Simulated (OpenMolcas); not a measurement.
# Pt⁶⁺ among point charges: CASSCF and CASPT2 levels and susceptibility

How does a field of 5 point charges split the states of Pt⁶⁺, and what χT follows?

Method: state-averaged CASSCF and CASPT2, spin-orbit coupling by RASSI with atomic mean-field integrals. Code: OpenMolcas 26.06.

**1. The system**

```
Species                           : Pt⁶⁺ (platinum, Z = 78, 72 electrons)
Basis                             : ANO-RCC-VDZP [7s6p4d2f], 59 functions
Scalar Hamiltonian                : DKH2, point nucleus
Inactive shells                   : 1s 2s 2p 3s 3p 3d 4s 4p 4d 4f 5s 5p
Active space                      : 4 electrons in 5 orbitals (5d)
Some configurations of this space : 5d⁴
Orbitals                          : optimised for each spin and parity, averaged over all roots
```

The outer shells:

5d4
```
5d [↑ ][↑ ][↑ ][↑ ][  ]
```

The ion sits among 5 point charges of -2 e arranged as a square pyramid (C4v), 1.8 Å from the ion, with the axial distance 1.530 Å.

Each step is its own input file, run in one work folder so that later steps find the files of earlier ones. Labels, J, g values, rates, χT and fits are worked out afterwards by a script from the matrices that RASSI stores.

**2. One- and two-electron integrals**

Contents of a.inp:

```
&GATEWAY
Coord
1

Pt 0.0 0.0 0.0
Basis=ANO-RCC-VDZP
Group=NoSym
NoMove
AngMom=0.0 0.0 0.0
AMFI
XField
5 Angstrom 0
1.800000 0.000000 0.000000 -2.000000
0.000000 1.800000 0.000000 -2.000000
-1.800000 0.000000 0.000000 -2.000000
0.000000 -1.800000 0.000000 -2.000000
0.000000 0.000000 1.530000 -2.000000
&SEWARD
```

Run with:

```sh
$ OMP_NUM_THREADS=1 MOLCAS_MEM=1689 MOLCAS_PROJECT=a pymolcas a.inp > a.log
```

Log:

```text
Basis set label: PT.ANO-RCC...7S6P4D2F.

      Electronic valence basis set:
      ------------------
      Associated Effective Charge  78.000000 au
      Associated Actual Charge     78.000000 au
      Nuclear Model: Point charge

      Shell  nPrim  nBasis  Cartesian Spherical Contaminant
         s      24       7        X
         p      21       6        X
         d      15       4                 X
         f      11       2                 X
                  Relativistic Douglas-Kroll-Hess integrals:
                    - DKH order of Hamiltonian: 2
                    - DKH order of Properties : 0
                  Atomic mean-field integrals
```

**3. Reference wave functions, quintets, 5 roots**

Contents of a.inp:

```
&RASSCF
FileOrb=start.orb
Symmetry=1
Spin=5
nActEl=4 0 0
Inactive=34
Ras2=5
CIRoot=5 5 1
SDav=5
CIMx=300
Iter=120 100
PrWF=0.3
OrbListing=Nothing
MaxOrb=0
>>> COPY $Project.JobIph JOB001
```

Run with:

```sh
$ OMP_NUM_THREADS=1 MOLCAS_MEM=1689 MOLCAS_PROJECT=a pymolcas a.inp > a.log
```

start.orb holds the contracted functions of the basis, ordered by shell, or the orbitals of the step before.

Log (excerpt; [...] marks lines left out):

```text
[...]
      Number of active orbitals                  5
[...]
      Spin quantum number                      2.0
[...]
      Active orbitals                            5
[...]
      Number of CSFs                             5
      Number of root(s) required                 5
[...]
      Convergence after  8 iterations
[...]
      Natural orbitals and occupation numbers for root  1
      sym 1:   1.000000   1.000000   1.000000   1.000000   0.000000
      Natural orbitals and occupation numbers for root  2
      sym 1:  -0.000000   1.000000   1.000000   1.000000   1.000000
      Natural orbitals and occupation numbers for root  3
      sym 1:   0.000000   1.000000   1.000000   1.000000   1.000000
::    RASSCF root number  1 Total energy: -18405.89652465
::    RASSCF root number  2 Total energy: -18405.85025254
::    RASSCF root number  3 Total energy: -18405.84975559
::    RASSCF root number  4 Total energy: -18405.82521224
::    RASSCF root number  5 Total energy: -18405.82521224
```

**4. CASSCF: triplets, 45 roots**

Contents of a.inp:

```
&RASSCF
FileOrb=start.orb
Symmetry=1
Spin=3
nActEl=4 0 0
Inactive=34
Ras2=5
CIRoot=45 45 1
SDav=45
CIMx=300
Iter=120 100
PrWF=0.3
OrbListing=Nothing
MaxOrb=0
>>> COPY $Project.JobIph JOB002
```

Log (excerpt; [...] marks lines left out):

```text
[...]
      Number of active orbitals                  5
[...]
      Spin quantum number                      1.0
[...]
      Active orbitals                            5
[...]
      Number of CSFs                            45
      Number of root(s) required                45
[...]
      Convergence after  7 iterations
[...]
      Natural orbitals and occupation numbers for root  1
      sym 1:   0.092071   0.992929   1.002973   1.880129   0.031898
      Natural orbitals and occupation numbers for root  2
      sym 1:   1.002973   0.992929   0.092071   1.880129   0.031898
      Natural orbitals and occupation numbers for root  3
      sym 1:   1.426255   0.999751   0.557735   0.999751   0.016509
::    RASSCF root number  1 Total energy: -18405.81349916
::    RASSCF root number  2 Total energy: -18405.81349916
::    RASSCF root number  3 Total energy: -18405.79847527
[...]
::    RASSCF root number 27 Total energy: -18405.71352778
::    RASSCF root number 28 Total energy: -18405.70621965
::    RASSCF root number 29 Total energy: -18405.70611945
::    RASSCF root number 30 Total energy: -18405.69744908
```

**5. CASSCF: singlets, 50 roots**

Contents of a.inp:

```
&RASSCF
FileOrb=start.orb
Symmetry=1
Spin=1
nActEl=4 0 0
Inactive=34
Ras2=5
CIRoot=50 50 1
SDav=50
CIMx=300
Iter=120 100
PrWF=0.3
OrbListing=Nothing
MaxOrb=0
>>> COPY $Project.JobIph JOB003
```

Run with:

```sh
$ OMP_NUM_THREADS=1 MOLCAS_MEM=1689 MOLCAS_PROJECT=a pymolcas a.inp > a.log
```

Log (excerpt; [...] marks lines left out):

```text
[...]
      Number of active orbitals                  5
[...]
      Spin quantum number                      0.0
[...]
      Active orbitals                            5
[...]
      Number of CSFs                            50
      Number of root(s) required                50
[...]
      Convergence after  7 iterations
[...]
      Natural orbitals and occupation numbers for root  1
      sym 1:   0.112384   1.696051   0.384842   1.696051   0.110671
      Natural orbitals and occupation numbers for root  2
      sym 1:   0.915725   1.743722   0.206807   1.077578   0.056168
      Natural orbitals and occupation numbers for root  3
      sym 1:   0.206807   0.915725   1.077578   1.743722   0.056168
::    RASSCF root number  1 Total energy: -18405.76909153
::    RASSCF root number  2 Total energy: -18405.76554665
::    RASSCF root number  3 Total energy: -18405.76554665
[...]
::    RASSCF root number 27 Total energy: -18405.66231288
::    RASSCF root number 28 Total energy: -18405.65960800
::    RASSCF root number 29 Total energy: -18405.64775999
::    RASSCF root number 30 Total energy: -18405.64775999
```

**6. RASSI: spin-orbit coupling between the states**

Contents of a.inp:

```
&RASSI
NrOfJobIphs=3 5 45 50
1 2 3 4 5
1 2 3 4 5 6 7 8 9 10 11 12 13 14 15 16 17 18 19 20 21 22 23 24 25 26 27
28 29 30 31 32 33 34 35 36 37 38 39 40 41 42 43 44 45
1 2 3 4 5 6 7 8 9 10 11 12 13 14 15 16 17 18 19 20 21 22 23 24 25 26 27
28 29 30 31 32 33 34 35 36 37 38 39 40 41 42 43 44 45 46 47 48 49 50
IphNames
JOB001
JOB002
JOB003
EJob
SpinOrbit
DIPRint=1.0
SOCoupling=1000.0
Subsets=2
Property=9
'ANGMOM' 1 'ANGMOM' 2 'ANGMOM' 3 'MLTPL  1' 1 'MLTPL  1' 2 'MLTPL  1' 3
'AMFI' 1 'AMFI' 2 'AMFI' 3
SOProperty=3
'ANGMOM' 1 'ANGMOM' 2 'ANGMOM' 3
```

Log (excerpt; [...] marks lines left out):

```text
SPIN-FREE ENERGIES:
  (Shifted by EMIN (a.u.) =     -18405.8965246518)
 SF State       Relative EMIN(au)   Rel lowest level(eV)    D:o, cm**(-1)      L_eff
     1             0.0000000000        0.0000000000              0.0000         2.0
     2             0.0462721147        1.2591283851          10155.5553         2.0
     3             0.0467690591        1.2726509311          10264.6220         2.0
     4             0.0713124075        1.9405094641          15651.2643         2.0
     5             0.0713124075        1.9405094641          15651.2643         2.0
     6             0.0830254885        2.2592386364          18221.9885         4.1
     7             0.0830254885        2.2592386364          18221.9885         4.1
     8             0.0980493819        2.6680596017          21519.3519         4.5
     9             0.1027015687        2.7946520544          22540.3889         4.7
    10             0.1132551859        3.0818306075          24856.6402         4.4
[...]
Eigenvalues of complex Hamiltonian:
   -----------------------------------
  (Shifted by EMIN (a.u.) =     -18405.8965246518)
 SO State       Relative EMIN(au)   Rel lowest level(eV)    D:o, cm**(-1)     J-value
     1            -0.0688071735        0.0000000000              0.0000         0.8
     2            -0.0471500205        0.5893211538           4753.1957         1.3
     3            -0.0332619938        0.9672336132           7801.2652         1.6
     4            -0.0332619938        0.9672336133           7801.2652         1.6
     5            -0.0224195983        1.2622702248          10180.8960         2.0
     6            -0.0069491536        1.6832424703          13576.2661         1.9
     7            -0.0017523832        1.8246537986          14716.8254         1.7
     8            -0.0017523832        1.8246537988          14716.8254         1.7
     9             0.0127413610        2.2190486693          17897.8345         1.6
    10             0.0145402648        2.2679993369          18292.6483         2.2
    11             0.0145402648        2.2679993369          18292.6483         2.2
[...]
```

These steps: 29 s of run time, 1 thread of Intel Xeon Platinum 8559C (Emerald Rapids), shared host.

Spin-free states:

```csv
state,degeneracy,E (cm-1),free-ion L (%)
quintet,1,0,D (100)
quintet,1,10156,D (100)
quintet,1,10265,D (100)
quintet,2,15651,D (100)
triplet,2,18222,H (49)
triplet,1,21519,H (74)
triplet,1,22540,H (75)
triplet,1,24857,H (54)
triplet,1,25867,P (46)
triplet,2,26016,F (45)
triplet,1,26771,F (60)
singlet,1,27968,I (71)
triplet,2,27971,H (49)
singlet,2,28746,I (58)
triplet,1,29497,F (51)
singlet,1,31491,I (86)
triplet,1,32341,H (69)
triplet,2,32528,F (35)
triplet,1,32742,G (53)
triplet,1,32765,H (43)
singlet,1,33228,G (71)
singlet,1,33735,G (42)
triplet,2,34468,H (56)
triplet,1,35023,G (35)
```

With spin-orbit coupling:

```
E (cm-1)  Degeneracy  2S+1               g
     0.0           1     5                
    4753           1     5                
    7801           2     5  0.00 0.00 0.57
   10181           1     5                
   13576           1     5                
   14717           2     5  0.00 0.00 2.37
   17898           1     5                
   18293           2     5  0.00 0.00 4.84
   19398           1     5                
   20209           1     5                
   20496           1     5                
   20617           1     5                
   22055           1     3                
   22312           1     3                
   22704           2     5  0.00 0.00 2.25
   23333           1     5                
   23589           2     5  0.00 0.00 2.29
   23697           1     3                
   25635           2     5  0.00 0.00 5.23
   26774           1     5                
   28461           2     3  0.00 0.00 5.90
   29241           1     3                
   30107           1     3                
   30153           1     3
```

The table of states holds 24 of 76 computed; the rest, higher up, is left out. Principal g values are given for doublets only; a zero marks a field direction without first-order Zeeman splitting.

Powder χT (cm³ K/mol): 0.00 at 2 K, 0.00 at 5 K, 0.00 at 10 K, 0.00 at 20 K, 0.01 at 50 K, 0.02 at 100 K, 0.03 at 150 K, 0.04 at 200 K, 0.05 at 250 K, 0.06 at 300 K.

[end of part 1 of 2]
